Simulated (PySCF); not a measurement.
**From one method to the next for FrI**

Starting from one script, swap the method and compare what comes out for FrI.

Computed with PySCF 2.14.0. Level: each script names its method and basis.

5 further runs of the same task are left out: 1 for a known fault of the program, 4 that didn't finish.

### 1 Starting geometry

FrI: 2 atoms, charge 0, spin multiplicity 1.

Bond lengths: Fr1–I2 3.269 Å.

### 2 The run that the others are compared with

File input.py:

```python
from pyscf import gto, scf, mp

mol = gto.M(
    atom='Fr 0 0 0; I 0 0 3.269',
    basis='crenbl',
    ecp={'Fr': 'crenbl', 'I': 'crenbl'},
    charge=0,
    spin=0,
    verbose=4,
)
mf = scf.RHF(mol)
mf.kernel()
mp.MP2(mf).kernel()
mf.dip_moment()
print('orbital energies (hartree):', mf.mo_energy[..., max(0, mol.nelec[1]-3):mol.nelec[0]+3].round(4))
```

On the command line:

```sh
OMP_NUM_THREADS=1 python input.py
```

The program printed:

```text
PySCF version 2.14.0

[INPUT] verbose = 4
[INPUT] num. atoms = 2
[INPUT] num. electrons = 26
[INPUT] charge = 0
[INPUT] spin (= nelec alpha-beta = 2S) = 0
[INPUT] symmetry False subgroup None
[INPUT] Mole.unit = angstrom
[INPUT] Symbol           X                Y                Z      unit          X                Y                Z       unit  Magmom
[INPUT]  1 Fr     0.000000000000   0.000000000000   0.000000000000 AA    0.000000000000   0.000000000000   0.000000000000 Bohr   0.0
[INPUT]  2 I      0.000000000000   0.000000000000   3.269000000000 AA    0.000000000000   0.000000000000   6.177514701203 Bohr   0.0

nuclear repulsion = 24.767241746944
number of shells = 24
number of NR pGTOs = 72
number of NR cGTOs = 72
basis = crenbl
ecp = {'Fr': 'crenbl', 'I': 'crenbl'}

******** <class 'pyscf.scf.hf.RHF'> ********
method = RHF
initial guess = minao
damping factor = 0
level_shift factor = 0
DIIS = <class 'pyscf.scf.diis.CDIIS'>
diis_start_cycle = 1
diis_space = 8
diis_damp = 0
SCF conv_tol = 1e-09
SCF conv_tol_grad = None
SCF max_cycles = 50
direct_scf = True
direct_scf_tol = 1e-13
Set gradient conv threshold to 3.16228e-05
Initial guess from minao.
init E= -110.639431259469
  HOMO = -0.838086740933408  LUMO = -0.269397525612761  gap/eV = 15.47482
cycle= 1 E= -127.944389663262  delta_E= -17.3  |g|= 1.86  |ddm|= 52.2
  HOMO = -0.0955095696518433  LUMO = -0.0157128281365733  gap/eV = 2.17138
cycle= 2 E= -128.382047697428  delta_E= -0.438  |g|= 0.77  |ddm|= 14.8
  HOMO = -0.288092433554906  LUMO = -0.000771337963756835  gap/eV = 7.81841
cycle= 3 E= -128.47324869679  delta_E= -0.0912  |g|= 0.0383  |ddm|= 3.81
  HOMO = -0.28147941933157  LUMO = -0.00135340458534339  gap/eV = 7.62262
cycle= 4 E= -128.474000047099  delta_E= -0.000751  |g|= 0.00762  |ddm|= 0.626
  HOMO = -0.283927125282892  LUMO = -0.000420358949095867  gap/eV = 7.71461
cycle= 5 E= -128.474049945764  delta_E= -4.99e-05  |g|= 0.00185  |ddm|=  0.1
  HOMO = -0.283401122593871  LUMO = -0.000403422919119212  gap/eV = 7.70076
cycle= 6 E= -128.474054113049  delta_E= -4.17e-06  |g|= 0.000349  |ddm|= 0.0295
  HOMO = -0.283283408492942  LUMO = -0.000397611187052505  gap/eV = 7.69771
cycle= 7 E= -128.47405431227  delta_E= -1.99e-07  |g|= 0.000105  |ddm|= 0.00457
  HOMO = -0.28327144516026  LUMO = -0.000403686936945924  gap/eV = 7.69722
cycle= 8 E= -128.47405433165  delta_E= -1.94e-08  |g|= 3.21e-05  |ddm|= 0.00147
  HOMO = -0.28327067700134  LUMO = -0.000404955496761339  gap/eV = 7.69717
cycle= 9 E= -128.474054333323  delta_E= -1.67e-09  |g|= 8.59e-06  |ddm|= 0.000481
  HOMO = -0.283270004194738  LUMO = -0.000405390777030945  gap/eV = 7.69714
cycle= 10 E= -128.474054333394  delta_E= -7.08e-11  |g|= 1.44e-06  |ddm|= 9.87e-05
  HOMO = -0.283270149673576  LUMO = -0.000405446247091934  gap/eV = 7.69714
Extra cycle  E= -128.474054333396  delta_E= -2.19e-12  |g|= 5.74e-07  |ddm|= 1.96e-05
converged SCF energy = -128.474054333396

******** <class 'pyscf.mp.mp2.RMP2'> ********
nocc = 13, nmo = 72
E(RMP2) = -128.813799645915  E_corr = -0.339745312519477
E(SCS-RMP2) = -128.791277156205  E_corr = -0.317222822808695
E_corr(same-spin) = -0.104390252555397
E_corr(oppo-spin) = -0.23535505996408
Dipole moment(X, Y, Z, Debye): -0.00000,  0.00000, -11.80801
orbital energies (hartree): [-0.2864 -0.2833 -0.2833 -0.0004  0.0266  0.0266]
```

Wall time 1.3 s (1 thread of Arm Neoverse V1, shared host); peak memory 0.16 GiB.

Base result: E(SCF) = -128.474054 Eh, 10 cycles, E(MP2) − E(SCF) = -0.33975 Eh, μ = 11.81 D (of the SCF density).

The bond length is a typed value, not an optimised one.

### 3 Hcth407 (RKS)

Edit 1 changes functional: none (Hartree–Fock) → hcth407; SCF type: RHF → RKS; step after the SCF: mp2 → analyze.

input.py: that of step 2 with these lines changed.

```diff
@@ -1,2 +1,2 @@
-from pyscf import gto, scf, mp
+from pyscf import gto, dft
 
@@ -10,5 +10,5 @@
 )
-mf = scf.RHF(mol)
+mf = dft.RKS(mol, xc='hcth407')
 mf.kernel()
-mp.MP2(mf).kernel()
+mf.mulliken_pop()
 mf.dip_moment()
```

On the command line:

```sh
OMP_NUM_THREADS=1 python input.py
```

The program printed:

```text
[... 20 set-up lines left out, the same as in an earlier log ...]
******** <class 'pyscf.dft.rks.RKS'> ********
method = RKS
[... 12 set-up lines left out, the same as in an earlier log ...]
XC library pyscf.dft.libxc version 7.0.0
    S. Lehtola, C. Steigemann, M. J.T. Oliveira, and M. A.L. Marques.,  SoftwareX 7, 1–5 (2018)
XC functionals = hcth407
    A. D. Boese and N. C. Handy.,  J. Chem. Phys. 114, 5497 (2001)
radial grids:
    Treutler-Ahlrichs [JCP 102, 346 (1995); DOI:10.1063/1.469408] (M4) radial grids
[... 1 set-up line left out, the same as in an earlier log ...]
becke partition: Becke, JCP 88, 2547 (1988); DOI:10.1063/1.454033
pruning grids: <function nwchem_prune>
grids dens level: 3
symmetrized grids: False
atomic radii adjust function: <function treutler_atomic_radii_adjust>
small_rho_cutoff = 0
[... 2 set-up lines left out, the same as in an earlier log ...]
tot grids = 48200
init E= -114.197854825231
  HOMO = -0.821727203004083  LUMO = -0.334921741393269  gap/eV = 13.24665
cycle= 1 E= -130.344002970194  delta_E= -16.1  |g|= 2.73  |ddm|= 45.3
  HOMO = -0.00719582283243656  LUMO = -0.00138740538286775  gap/eV = 0.15806
cycle= 2 E= -125.399996689416  delta_E= 4.94  |g|= 2.58  |ddm|=   33
  HOMO = -0.415708246457877  LUMO = -0.243002647159502  gap/eV = 4.69956
cycle= 3 E= -130.695540492981  delta_E= -5.3  |g|= 1.34  |ddm|= 26.4
  HOMO = -0.414161234985997  LUMO = -0.109162429262547  gap/eV = 8.29944
cycle= 4 E= -131.345427445462  delta_E= -0.65  |g|= 0.489  |ddm|= 10.1
  HOMO = -0.137919734442828  LUMO = -0.0620480426103751  gap/eV = 2.06457
cycle= 5 E= -131.457814168529  delta_E= -0.112  |g|= 0.199  |ddm|= 7.19
  HOMO = -0.169216714676898  LUMO = -0.0729842347226131  gap/eV = 2.61862
cycle= 6 E= -131.472657284511  delta_E= -0.0148  |g|= 0.0576  |ddm|=  2.8
  HOMO = -0.164293038947587  LUMO = -0.077969151400771  gap/eV = 2.34899
cycle= 7 E= -131.473816959725  delta_E= -0.00116  |g|= 0.0071  |ddm|= 0.435
  HOMO = -0.164578338851111  LUMO = -0.079040425807424  gap/eV = 2.32761
cycle= 8 E= -131.47383671857  delta_E= -1.98e-05  |g|= 0.00135  |ddm|= 0.109
  HOMO = -0.165092303862268  LUMO = -0.0796482173139967  gap/eV = 2.32505
cycle= 9 E= -131.473837373512  delta_E= -6.55e-07  |g|= 0.000321  |ddm|= 0.0157
  HOMO = -0.165085268239624  LUMO = -0.0797276794933861  gap/eV = 2.32270
cycle= 10 E= -131.473837402946  delta_E= -2.94e-08  |g|= 8.25e-05  |ddm|= 0.00313
  HOMO = -0.165112104954794  LUMO = -0.0797497986015849  gap/eV = 2.32283
cycle= 11 E= -131.473837406695  delta_E= -3.75e-09  |g|= 8.9e-06  |ddm|= 0.00145
  HOMO = -0.16511051078108  LUMO = -0.0797503635010111  gap/eV = 2.32277
cycle= 12 E= -131.47383740674  delta_E= -4.55e-11  |g|= 7.21e-07  |ddm|= 8.61e-05
  HOMO = -0.165110819124304  LUMO = -0.0797505229936168  gap/eV = 2.32277
Extra cycle  E= -131.47383740674  delta_E= 1.99e-13  |g|= 8.4e-07  |ddm|= 1.01e-05
converged SCF energy = -131.47383740674
 ** Mulliken pop  **
pop of  0 Fr 6s          -2.33209
pop of  0 Fr 7s           3.56616
pop of  0 Fr 8s          -0.59085
pop of  0 Fr 9s           1.39537
pop of  0 Fr 10s          0.05304
pop of  0 Fr 6px         -0.29025
pop of  0 Fr 6py         -0.29025
pop of  0 Fr 6pz         -0.29239
pop of  0 Fr 7px          1.24408
pop of  0 Fr 7py          1.24408
pop of  0 Fr 7pz          1.24829
pop of  0 Fr 8px          0.99906
pop of  0 Fr 8py          0.99906
pop of  0 Fr 8pz          1.00332
pop of  0 Fr 9px          0.06205
pop of  0 Fr 9py          0.06205
pop of  0 Fr 9pz          0.02494
pop of  0 Fr 10px         0.01898
pop of  0 Fr 10py         0.01898
pop of  0 Fr 10pz        -0.01708
pop of  0 Fr 6dxy         0.00000
pop of  0 Fr 6dyz        -0.00194
pop of  0 Fr 6dz^2       -0.00806
pop of  0 Fr 6dxz        -0.00194
pop of  0 Fr 6dx2-y2      0.00000
pop of  0 Fr 7dxy        -0.00000
pop of  0 Fr 7dyz         0.00317
pop of  0 Fr 7dz^2        0.01325
pop of  0 Fr 7dxz         0.00317
pop of  0 Fr 7dx2-y2     -0.00000
pop of  0 Fr 8dxy         0.00000
pop of  0 Fr 8dyz         0.03986
pop of  0 Fr 8dz^2        0.08901
pop of  0 Fr 8dxz         0.03986
pop of  0 Fr 8dx2-y2      0.00000
pop of  0 Fr 9dxy         0.00000
pop of  0 Fr 9dyz         0.05969
pop of  0 Fr 9dz^2       -0.01818
pop of  0 Fr 9dxz         0.05969
pop of  0 Fr 9dx2-y2      0.00000
pop of  1 I 5s           -2.42352
pop of  1 I 6s            3.21501
pop of  1 I 7s            1.27615
pop of  1 I 5px          -0.09531
pop of  1 I 5py          -0.09531
pop of  1 I 5pz          -0.09535
pop of  1 I 6px           0.82251
pop of  1 I 6py           0.82251
pop of  1 I 6pz           0.82132
pop of  1 I 7px           1.13763
pop of  1 I 7py           1.13763
pop of  1 I 7pz           1.07014
pop of  1 I 4dxy          0.46788
pop of  1 I 4dyz          0.46762
pop of  1 I 4dz^2         0.46757
pop of  1 I 4dxz          0.46762
pop of  1 I 4dx2-y2       0.46788
pop of  1 I 5dxy          0.54760
pop of  1 I 5dyz          0.54756
pop of  1 I 5dz^2         0.54753
pop of  1 I 5dxz          0.54756
pop of  1 I 5dx2-y2       0.54758
pop of  1 I 6dxy          0.83493
pop of  1 I 6dyz          0.83460
pop of  1 I 6dz^2         0.83441
pop of  1 I 6dxz          0.83460
pop of  1 I 6dx2-y2       0.83496
pop of  1 I 7dxy          0.14958
pop of  1 I 7dyz          0.15070
pop of  1 I 7dz^2         0.15202
pop of  1 I 7dxz          0.15070
pop of  1 I 7dx2-y2       0.14958
 ** Mulliken atomic charges  **
charge of    0Fr =      0.59588
charge of    1I =     -0.59588
Dipole moment(X, Y, Z, Debye): -0.00000, -0.00000, -10.04353
orbital energies (hartree): [-0.1704 -0.1651 -0.1651 -0.0798 -0.0272 -0.0272]
```

Wall time 3 s (1 thread of Arm Neoverse V1, shared host); peak memory 0.27 GiB.

Result: E(SCF) = -131.473837 Eh, 12 cycles, μ = 10.04 D.

(Part 1 of 3 ends here.)
